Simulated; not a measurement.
# In2Ge2O7: a trial structure relaxed, part 3 of 3

Where does In2Ge2O7 go from the start given, structure reported for this formula (C2/m, No. 12)?

DFT PBE, scalar-relativistic, plane waves, PAW. The steps go on from the part before.

## Step 4: Relaxing cell and atoms

File input.yaml:

```yaml
crystal:
  lattice:
    - [3.3822349167, -4.4824140276, 0.0]
    - [3.3822349167, 4.4824140276, 0.0]
    - [-1.0872900976, 0.0, 4.8901558367]
  atoms:
    - { symbol: In, position: [0.3076604304, 0.6923395696, 0.5] }
    - { symbol: In, position: [0.6923395696, 0.3076604304, 0.5] }
    - { symbol: Ge, position: [0.7662308643, 0.7662308643, 0.0945048386] }
    - { symbol: Ge, position: [0.2337691357, 0.2337691357, 0.9054951614] }
    - { symbol: O, position: [0.0, 0.0, 0.0] }
    - { symbol: O, position: [0.5899455889, 0.5899455889, 0.7738530534] }
    - { symbol: O, position: [0.4100544111, 0.4100544111, 0.2261469466] }
    - { symbol: O, position: [0.9259958724, 0.5950564904, 0.2892893402] }
    - { symbol: O, position: [0.4049435096, 0.0740041276, 0.7107106598] }
    - { symbol: O, position: [0.0740041276, 0.4049435096, 0.7107106598] }
    - { symbol: O, position: [0.5950564904, 0.9259958724, 0.2892893402] }
basis:
  ecutwfc: 420
kpoints:
  mp_grid: { grid: [6, 6, 6] }
hamiltonian:
  xc: pbe
scf:
  occupations: { method: gaussian, width: 0.02 }
output:
  forces: true
  stress: true
  eigenvalues: true
relax:
  adjacent_minimum: "off"
  f_tol: 0.01
  max_steps: 80
  cell: { stress_tol: 0.05 }
```

Started as:

```
> dft run input.yaml --threads 1 --pin off --max-ram 2560MiB --backend cpu --events-out ev --progress --plain --runs-dir out
```

Standard output:

```text
Warning: RAYON_NUM_THREADS=1 ignored (pool sized by the plan → 1); use --threads N
Engine: dft, x86_64-unknown-linux-gnu
Pseudopotentials: kind: paw
Pseudopotential: In, paw, valence charge 13, recommended cutoff 420 eV (normal), In.paw
Pseudopotential: Ge, paw, valence charge 14, recommended cutoff 420 eV (normal), Ge.paw
Pseudopotential: O, paw, valence charge 6, recommended cutoff 420 eV (normal), O.paw
Functional definition: PBE
  parameter kappa = 0.804
  parameter beta = 0.06672455060314922
  exchange = pbe_x(kappa = kappa, mu = beta*pi^2/3)
  correlation = pbe_c(beta = beta)
Crystal: 11 atoms, lattice volume = 148.275 Å³
Basis set: ecut = 420 eV, 2923 PW (Γ), exchange–correlation on 80×80×72 points (8 copies of the dense FFT grid, shifted against one another)
Bands: 59, of which v1, the nominal top of the filled ones, is band 48 counted from 1 (47 counted from 0)
Symmetry: 4 space group operations
Space group: C2/m (ITA 12), of the structure as read, at distance tolerance 5.3e-5 Å
k-points: 68 of 216
Non-local potential: In, projectors of the file, l = 0: 2, l = 1: 2, l = 2: 2, l = 3: 2
Non-local potential: Ge, projectors of the file, l = 0: 2, l = 1: 2, l = 2: 3, l = 3: 1
Non-local potential: O, projectors of the file, l = 0: 2, l = 1: 2, l = 2: 1
PAW form: soft (Blöchl's): semilocal exchange-correlation on the pseudo side does not see the compensation charge
PAW one-centre angular grid: In, 590 points (default); XC on 64 Gauss nodes
PAW one-centre angular grid: Ge, 590 points (default); XC on 64 Gauss nodes
PAW one-centre angular grid: O, 110 points (default); XC on 64 Gauss nodes
Initial density: superposition of atomic densities (neutral atoms: chi_scale 0, normalization atom), corrected by the library's trained network
Initial wavefunctions: pseudopotential atomic-orbital guess
Functional: x = pbe(κ = 0.804, μ = 0.2195149727645171), c = pbe(β = 0.06672455060314922)
SCF iter   1: F=—  HF=-23757.936182 eV  |F-HF|=—  |Δ(HF+E_count)|=         —  Δρ=1.46e-3  dr2=1.71e-3  ethr=1.77e-3  ⟨swp⟩=6.0  Hψ=15367  notcnv=0  defer=34
preconditioner: auto → Resta (q_TF=auto, 2.538 Å⁻¹)  ε∞=3.5  [insulator: Δε(μ)=1.773 eV  Ē_g=18.774 eV  σ=0.020 eV  W_gap=1.00  n_scr=38 (ndim 8)  ℏωp=29.9 eV  f_vac=0.118  D(μ)=0.00/eV (n_scr^D=0)  ε∞_Penn≈3.5]
SCF iter   2: F=—  HF=-23757.937939 eV  |F-HF|=—  |Δ(HF+E_count)|=   1.76e-3  Δρ=8.26e-4  dr2=4.18e-4  ethr=1.78e-6  ⟨swp⟩=2.0  Hψ=8183  notcnv=0  defer=331
SCF iter   3: F=—  HF=-23757.938366 eV  |F-HF|=—  |Δ(HF+E_count)|=   4.27e-4  Δρ=3.56e-4  dr2=1.00e-4  ethr=4.35e-7  ⟨swp⟩=2.0  Hψ=4965  notcnv=0  defer=331
SCF iter   4: F=—  HF=-23757.938504 eV  |F-HF|=—  |Δ(HF+E_count)|=   1.39e-4  Δρ=5.84e-5  dr2=4.09e-6  ethr=1.04e-7  ⟨swp⟩=2.0  Hψ=5063  notcnv=0  defer=331
SCF iter   5: F=—  HF=-23757.938533 eV  |F-HF|=—  |Δ(HF+E_count)|=   2.85e-5  Δρ=3.13e-5  dr2=1.31e-6  ethr=4.26e-9  ⟨swp⟩=2.0  Hψ=6060  notcnv=0  defer=331
SCF iter   6: F=—  HF=-23757.938534 eV  |F-HF|=—  |Δ(HF+E_count)|=   8.49e-7  Δρ=1.57e-5  dr2=3.59e-7  ethr=1.37e-9  ⟨swp⟩=2.0  Hψ=6187  notcnv=0  defer=331
SCF iter   7: F=-23757.938534 eV  HF=-23757.938534 eV  |F-HF|=3.97e-8  |Δ(HF+E_count)|=   1.94e-7  Δρ=4.99e-6  dr2=4.44e-8  ethr=1.04e-10  ⟨swp⟩=9.5  Hψ=16486  notcnv=0
SCF 1 converged in 7 iterations: F = -23757.938534 eV  dr2 = 4.44e-8
relax step   1: F+E_penalty+E_count = -23757.93853394 eV  Δ(F+E_penalty+E_count) = +0.000e0 eV  max|allowed force component| = 1.760e-2 eV/Å  Δτ_max = 0.0000 Å  P = +0.041 GPa  Ω = 148.275 Å³  (7 SCF iters, dr2 threshold 1.00e-7 eV, accepted)
Crystal: 11 atoms, lattice volume = 148.324 Å³
Initial density: handed on by an earlier stage of this run
Initial wavefunctions: those handed on with the density
iter 1 solved again at ethr=2.69e-8 eV; its pass at ethr=3.10e-3 eV (dr2=2.58e-5 eV) is discarded
SCF iter   1: F=—  HF=-23757.938343 eV  |F-HF|=—  |Δ(HF+E_count)|=         —  Δρ=2.28e-4  dr2=2.49e-5  ethr=2.69e-8  ⟨swp⟩=2.0  Hψ=14077  notcnv=0
preconditioner: auto → Resta (q_TF=auto, 2.537 Å⁻¹)  ε∞=3.5  [insulator: Δε(μ)=1.777 eV  Ē_g=18.775 eV  σ=0.020 eV  W_gap=1.00  n_scr=38 (ndim 8)  ℏωp=29.9 eV  f_vac=0.119  D(μ)=0.00/eV (n_scr^D=0)  ε∞_Penn≈3.5]
SCF iter   2: F=—  HF=-23757.938370 eV  |F-HF|=—  |Δ(HF+E_count)|=   2.62e-5  Δρ=1.09e-4  dr2=5.18e-6  ethr=2.60e-8  ⟨swp⟩=2.1  Hψ=5030  notcnv=0
SCF iter   3: F=—  HF=-23757.938366 eV  |F-HF|=—  |Δ(HF+E_count)|=   3.89e-6  Δρ=2.38e-5  dr2=6.44e-7  ethr=5.40e-9  ⟨swp⟩=2.0  Hψ=7128  notcnv=0
SCF iter   4: F=—  HF=-23757.938366 eV  |F-HF|=—  |Δ(HF+E_count)|=   1.20e-8  Δρ=9.94e-6  dr2=1.26e-7  ethr=6.71e-10  ⟨swp⟩=2.0  Hψ=6217  notcnv=0
SCF iter   5: F=-23757.938366 eV  HF=-23757.938366 eV  |F-HF|=2.16e-9  |Δ(HF+E_count)|=   6.29e-9  Δρ=3.51e-6  dr2=1.62e-8  ethr=2.02e-11  ⟨swp⟩=3.8  Hψ=16102  notcnv=0
SCF 2 converged in 5 iterations: F = -23757.938366 eV  dr2 = 1.62e-8
relax step   2: F+E_penalty+E_count = -23757.93836580 eV  Δ(F+E_penalty+E_count) = +1.681e-4 eV  max|allowed force component| = 1.092e-2 eV/Å  Δτ_max = 0.0011 Å  P = +0.005 GPa  Ω = 148.324 Å³  energy of the carried Pulay correction = -1.906e-4 eV  (5 SCF iters, dr2 threshold 1.94e-8 eV, accepted)
Crystal: 11 atoms, lattice volume = 148.340 Å³
Basis set: ecut = 420 eV, 2927 PW (Γ), exchange–correlation on 80×80×72 points (8 copies of the dense FFT grid, shifted against one another)
iter 1 solved again at ethr=2.58e-9 eV; its pass at ethr=3.10e-3 eV (dr2=2.47e-6 eV) is discarded
SCF iter   1: F=—  HF=-23757.938284 eV  |F-HF|=—  |Δ(HF+E_count)|=         —  Δρ=6.62e-5  dr2=2.30e-6  ethr=2.58e-9  ⟨swp⟩=2.0  Hψ=14574  notcnv=0
preconditioner: auto → Resta (q_TF=auto, 2.537 Å⁻¹)  ε∞=3.5  [insulator: Δε(μ)=1.775 eV  Ē_g=18.774 eV  σ=0.020 eV  W_gap=1.00  n_scr=38 (ndim 8)  ℏωp=29.9 eV  f_vac=0.119  D(μ)=0.00/eV (n_scr^D=0)  ε∞_Penn≈3.5]
SCF iter   2: F=—  HF=-23757.938310 eV  |F-HF|=—  |Δ(HF+E_count)|=   2.59e-5  Δρ=3.11e-5  dr2=5.18e-7  ethr=2.40e-9  ⟨swp⟩=2.1  Hψ=5641  notcnv=0
SCF iter   3: F=—  HF=-23757.938310 eV  |F-HF|=—  |Δ(HF+E_count)|=   5.22e-8  Δρ=1.22e-5  dr2=1.56e-7  ethr=5.40e-10  ⟨swp⟩=2.3  Hψ=6238  notcnv=0
SCF iter   4: F=—  HF=-23757.938310 eV  |F-HF|=—  |Δ(HF+E_count)|=   1.14e-8  Δρ=2.93e-6  dr2=1.29e-8  ethr=1.62e-10  ⟨swp⟩=2.0  Hψ=6125  notcnv=0
SCF iter   5: F=-23757.938310 eV  HF=-23757.938310 eV  |F-HF|=3.09e-10  |Δ(HF+E_count)|=   6.47e-9  Δρ=1.37e-6  dr2=2.04e-9  ethr=7.76e-12  ⟨swp⟩=5.3  Hψ=14352  notcnv=0
SCF 3 converged in 5 iterations: F = -23757.938310 eV  dr2 = 2.04e-9
relax step   3: F+E_penalty+E_count = -23757.93830978 eV  Δ(F+E_penalty+E_count) = +5.602e-5 eV  max|allowed force component| = 4.392e-3 eV/Å  Δτ_max = 0.0003 Å  P = -0.008 GPa  Ω = 148.340 Å³  energy of the carried Pulay correction = -2.550e-4 eV  (5 SCF iters, dr2 threshold 7.45e-9 eV, accepted)
Initial wavefunctions: pseudopotential atomic-orbital guess (no wavefunctions were taken with the density)
iter 1 solved again at ethr=1.61e-7 eV; its pass at ethr=3.10e-3 eV (dr2=1.54e-4 eV) is discarded
SCF iter   1: F=—  HF=-23757.938338 eV  |F-HF|=—  |Δ(HF+E_count)|=         —  Δρ=7.98e-5  dr2=2.08e-7  ethr=1.61e-7  ⟨swp⟩=3.1  Hψ=26080  notcnv=0
preconditioner: auto → Resta (q_TF=auto, 2.537 Å⁻¹)  ε∞=3.5  [insulator: Δε(μ)=1.775 eV  Ē_g=18.775 eV  σ=0.020 eV  W_gap=1.00  n_scr=38 (ndim 8)  ℏωp=29.9 eV  f_vac=0.119  D(μ)=0.00/eV (n_scr^D=0)  ε∞_Penn≈3.5]
SCF iter   2: F=—  HF=-23757.938545 eV  |F-HF|=—  |Δ(HF+E_count)|=   2.07e-4  Δρ=4.03e-5  dr2=5.40e-8  ethr=2.17e-10  ⟨swp⟩=2.0  Hψ=7245  notcnv=0
SCF iter   3: F=—  HF=-23757.938606 eV  |F-HF|=—  |Δ(HF+E_count)|=   6.09e-5  Δρ=5.32e-6  dr2=1.32e-8  ethr=5.63e-11  ⟨swp⟩=2.0  Hψ=6037  notcnv=0
SCF iter   4: F=—  HF=-23757.938606 eV  |F-HF|=—  |Δ(HF+E_count)|=   6.18e-7  Δρ=3.85e-7  dr2=1.60e-10  ethr=1.38e-11  ⟨swp⟩=2.0  Hψ=6209  notcnv=0
SCF iter   5: F=-23757.938606 eV  HF=-23757.938606 eV  |F-HF|=8.00e-11  |Δ(HF+E_count)|=  1.31e-10  Δρ=1.67e-7  dr2=4.10e-11  ethr=1.00e-12  ⟨swp⟩=4.3  Hψ=13746  notcnv=0
SCF 4 converged in 5 iterations: F = -23757.938606 eV  dr2 = 4.10e-11
relax step   4: F+E_penalty+E_count = -23757.93860626 eV  Δ(F+E_penalty+E_count) = -2.965e-4 eV  max|allowed force component| = 4.385e-3 eV/Å  Δτ_max = 0.0000 Å  P = -0.005 GPa  Ω = 148.340 Å³  stress off target by 1.36e-2 GPa  SCF on the basis re-selected at this cell (its energy is not comparable with the rows above)  (5 SCF iters)
basis re-selected at this cell: Δ(F+E_penalty+E_count) = -2.965e-4 eV, ΔP = +0.003 GPa vs the last step (what re-selecting the basis moved, of the pressure what is left beyond the Pulay correction that the steps carried, after the strain that the cell walked since its last selection, with what the two solves' SCF thresholds leave and, on support functions, any second-order correction that the steps lacked; it is no measure of the basis error at this ecutwfc). This SCF's stress stands 1.36e-2 GPa from its target on what of the cell is left free (relax.cell.stress_tol is 5.00e-2 GPa) and its largest allowed force component is 4.38e-3 eV/Å (relax.f_tol is 1.00e-2 eV/Å): within both
SCF converged after 5 iterations
Free energy (F): -23757.938606 eV
Harris-Foulkes:  -23757.938606 eV  (|F-HF|=8.00e-11)
Internal energy: -23757.938606 eV  (E = F + TS)
E sigma→0 (E₀):  -23757.938606 eV
Fermi energy:    6.946014 eV
--- Per-component energies (eV) ---
  E_band       = -466.958505
  E_kinetic    = 1937.623418
  E_local      = -10201.712998  (includes V_loc(G=0)·N_el)
  E_nonlocal   = 1930.965910
  E_hartree    = 4183.893910
  E_xc         = -1089.519819
  E_vxc        = -977.005525  (∫ρ·V_xc dr)
  E_paw        = -13483.419462  (= ΣΔE_a)
  E_vpaw       = -1524.634973  (= ΣTr[D̂ρ^β])
  E_aug_tail   = 0.017575  (compensation charges beyond the density's cutoff)
  E_ewald      = -7035.787139
  E_smearing   = -0.000000  (= −TS)
  E_closure    = -0.000000  (closes the sum)
  Σ components = -23757.938606   (vs F -23757.938606, Δ=0.00e0)
--- Forces (eV/Å), atoms counted from 1 ---
  atom   1  In     0.00000000    -0.00321820     0.00000000
  atom   2  In    -0.00000000     0.00321820    -0.00000000
  atom   3  Ge    -0.00051736    -0.00000000     0.00438485
  atom   4  Ge     0.00051736     0.00000000    -0.00438485
  atom   5  O     -0.00000000     0.00000000    -0.00000000
  atom   6  O     -0.00069968     0.00000000    -0.00431145
  atom   7  O      0.00069968    -0.00000000     0.00431145
  atom   8  O      0.00086779     0.00051605    -0.00037402
  atom   9  O     -0.00086779     0.00051605     0.00037402
  atom  10  O     -0.00086779    -0.00051605     0.00037402
  atom  11  O      0.00086779    -0.00051605    -0.00037402
  max |Σ_I F_I| component: 1.73e-18 eV/Å
--- Stress (GPa, compression-positive) ---
        0.002703       0.000000      -0.001798
        0.000000      -0.013607      -0.000000
       -0.001798      -0.000000      -0.004578
  P = ⅓ Tr σ = -0.0052 GPa (-0.052 kbar)
--- Band table (eV; the first three rows and the last of 68) ---
  k-point 0: bands = ["-17.3444", "-17.2106", "-17.1844", "-17.1795", "-17.1791", "-17.1770", "-17.0018", "-16.9908", "-16.9759", "-16.9711", "-12.3579", "-11.0867", "-10.6357", "-10.5941", "-10.4784", "-10.3975", "-10.3585", "-6.2430", "-6.1638", "-6.1422", "-6.0667", "-6.0626", "-6.0505", "-6.0465", "-6.0318", "-5.9490", "-5.7448", "-1.3078", "-0.9073", "0.8416", "1.8952", "1.9379", "2.1495", "3.0612", "3.1265", "3.3531", "3.7936", "4.1139", "4.4746", "4.4925", "4.9909", "5.1540", "5.1899", "5.5160", "5.5396", "5.6115", "5.6877", "6.0584", "7.8336", "12.2692", "13.1111", "13.2372", "13.7520", "13.9957", "14.0114", "15.9140", "16.1322", "16.6733", "16.7586"]
  k-point 1: bands = ["-17.3442", "-17.2107", "-17.1843", "-17.1803", "-17.1795", "-17.1767", "-17.0017", "-16.9908", "-16.9758", "-16.9710", "-12.2952", "-11.1215", "-10.6348", "-10.6246", "-10.5716", "-10.4109", "-10.2778", "-6.2352", "-6.1663", "-6.1411", "-6.1138", "-6.0684", "-6.0553", "-6.0488", "-6.0314", "-5.8685", "-5.7396", "-1.4479", "-0.6392", "0.8821", "1.7081", "1.8543", "2.3064", "2.8494", "2.9935", "3.5349", "3.6072", "4.2591", "4.3037", "4.6351", "5.0577", "5.1451", "5.2389", "5.2972", "5.5576", "5.6599", "5.6926", "6.0196", "8.4302", "12.3022", "12.5733", "13.2428", "13.7118", "14.1280", "14.3606", "15.8874", "15.9375", "16.2596", "16.5707"]
  k-point 2: bands = ["-17.3439", "-17.2110", "-17.1841", "-17.1817", "-17.1800", "-17.1763", "-17.0016", "-16.9908", "-16.9755", "-16.9707", "-12.1384", "-11.2335", "-10.8123", "-10.5968", "-10.5500", "-10.4433", "-10.2158", "-6.2294", "-6.1866", "-6.1431", "-6.1397", "-6.0634", "-6.0627", "-6.0484", "-6.0307", "-5.7681", "-5.7292", "-1.6683", "0.0024", "1.0123", "1.5184", "1.6293", "1.9786", "2.7109", "2.8865", "3.4431", "3.5693", "4.1994", "4.2531", "4.8540", "4.9948", "5.2071", "5.2394", "5.3334", "5.5748", "5.7563", "5.8162", "5.9815", "9.4836", "11.7992", "12.4212", "12.7973", "14.0142", "14.4667", "14.7170", "15.5529", "15.5898", "16.1615", "16.2162"]
  k-point 67: bands = ["-17.3435", "-17.2122", "-17.1834", "-17.1820", "-17.1807", "-17.1772", "-17.0012", "-16.9911", "-16.9755", "-16.9704", "-12.0703", "-11.2403", "-10.7328", "-10.7061", "-10.4558", "-10.3830", "-10.3539", "-6.2243", "-6.2221", "-6.1995", "-6.1882", "-6.1229", "-6.0290", "-6.0211", "-5.9305", "-5.9172", "-5.8701", "-1.4787", "0.2510", "0.5769", "0.8381", "2.7708", "2.8548", "2.9352", "3.0730", "3.5124", "3.7650", "3.7877", "4.1771", "4.2907", "4.7750", "5.1570", "5.1785", "5.2361", "5.3034", "5.6664", "5.8237", "5.9458", "10.5531", "10.9728", "11.4524", "13.9656", "14.1928", "14.2943", "14.3405", "14.7636", "15.7965", "15.8461", "16.7379"]
--- Relaxed structure (3 steps of the walk, 3 accepted, 1 SCFs on fresh bases) ---
  F+E_penalty+E_count = -23757.93860626 eV   max|allowed force component| = 4.385e-3 eV/Å   (the final SCF, on the basis selected at the relaxed cell)
  cell:  # Å, volume = 148.3404 Å³
    - [3.382496145566644, -4.484019203511511, -0.0006094958136924584]
    - [3.382496145566644, 4.484019203511511, -0.0006094958136924584]
    - [-1.0882553058575821, 0.0, 4.890373167528155]
  atoms:
    - { symbol: In, position: [0.30774747184899953, 0.6922525281510006, 0.5] }
    - { symbol: In, position: [0.6922525281510006, 0.30774747184899953, 0.5] }
    - { symbol: Ge, position: [0.766327725210379, 0.766327725210379, 0.09475046967096765] }
    - { symbol: Ge, position: [0.2336722747896211, 0.2336722747896211, 0.9052495303290327] }
    - { symbol: O, position: [-1.2313275676903017e-21, -2.3307779225149783e-21, -2.015556091742711e-21] }
    - { symbol: O, position: [0.5899073728266284, 0.5899073728266284, 0.7740249179333605] }
    - { symbol: O, position: [0.41009262717337186, 0.41009262717337186, 0.22597508206663958] }
    - { symbol: O, position: [0.9259691436140546, 0.5951587429533173, 0.28946440866957157] }
    - { symbol: O, position: [0.40484125704668267, 0.07403085638594561, 0.7105355913304285] }
    - { symbol: O, position: [0.07403085638594561, 0.40484125704668267, 0.7105355913304285] }
    - { symbol: O, position: [0.5951587429533173, 0.9259691436140546, 0.28946440866957157] }
```

Wall time 2.1 min (1 thread of Intel Xeon Platinum 8259CL at 2.50GHz (Skylake/Cascade Lake), shared host); peak memory 0.78 GiB.

The steps of the relaxation:

```csv
step,energy from step 1 (eV/cell),largest force component (eV/Å),pressure (GPa),volume (Å³)
1,0.0000,0.0176,0.04,148.28
2,0.0002,0.0109,0.01,148.32
3,0.0002,0.0044,-0.01,148.34
4,-0.0001,0.0044,-0.01,148.34
```

Step 1 is the start. Step 4 repeats the geometry before it on a plane-wave basis chosen anew for that cell, so its energy need not be comparable with the rows above.

Lengths and angles in the start's conventional setting:

|  | before | after | change |
| --- | --- | --- | --- |
| a (Å) | 6.764 | 6.765 | 0.0 % |
| b (Å) | 8.965 | 8.968 | 0.0 % |
| c (Å) | 5.010 | 5.010 | 0.0 % |
| β (°) | 102.54 | 102.56 | 0.0 % |
| volume (Å³/atom) | 13.48 | 13.49 | 0.0 % |
| shortest distance (Å) | 1.746 | 1.747 | 0.0 % |
| space group (0.01 Å) | C2/m | C2/m | same |

The run keeps the 4 symmetry operations of the start, so it could not have lowered the symmetry.

## Step 5: Results

This closing draws on all 3 parts. Changes of volume or cell count from the first structure of part 1.

Formation energies count from the elements, computed with the same settings in runs not shown here.

| quantity | value |
| --- | --- |
| cell (conventional) | a = 6.765 Å, b = 8.968 Å, c = 5.010 Å, α = 90.00°, β = 102.56°, γ = 90.00° |
| space group | C2/m (No. 12) |
| volume | 13.49 Å³/atom |
| gap on the mesh | 1.78 eV |
| formation energy from the elements | -1.592 eV/atom |

The space group stayed C2/m, and from the first guess the volume went from 12.54 to 13.49 Å³/atom. With -1.59 eV/atom it lies under the elements, which doesn't yet make it stable against other compounds of them.

These are semilocal Kohn-Sham gaps, which aren't the measured quantity. Such gaps usually fall short of the measured ones. Spin-orbit coupling is left out, though the cell holds In; it can move the gap.
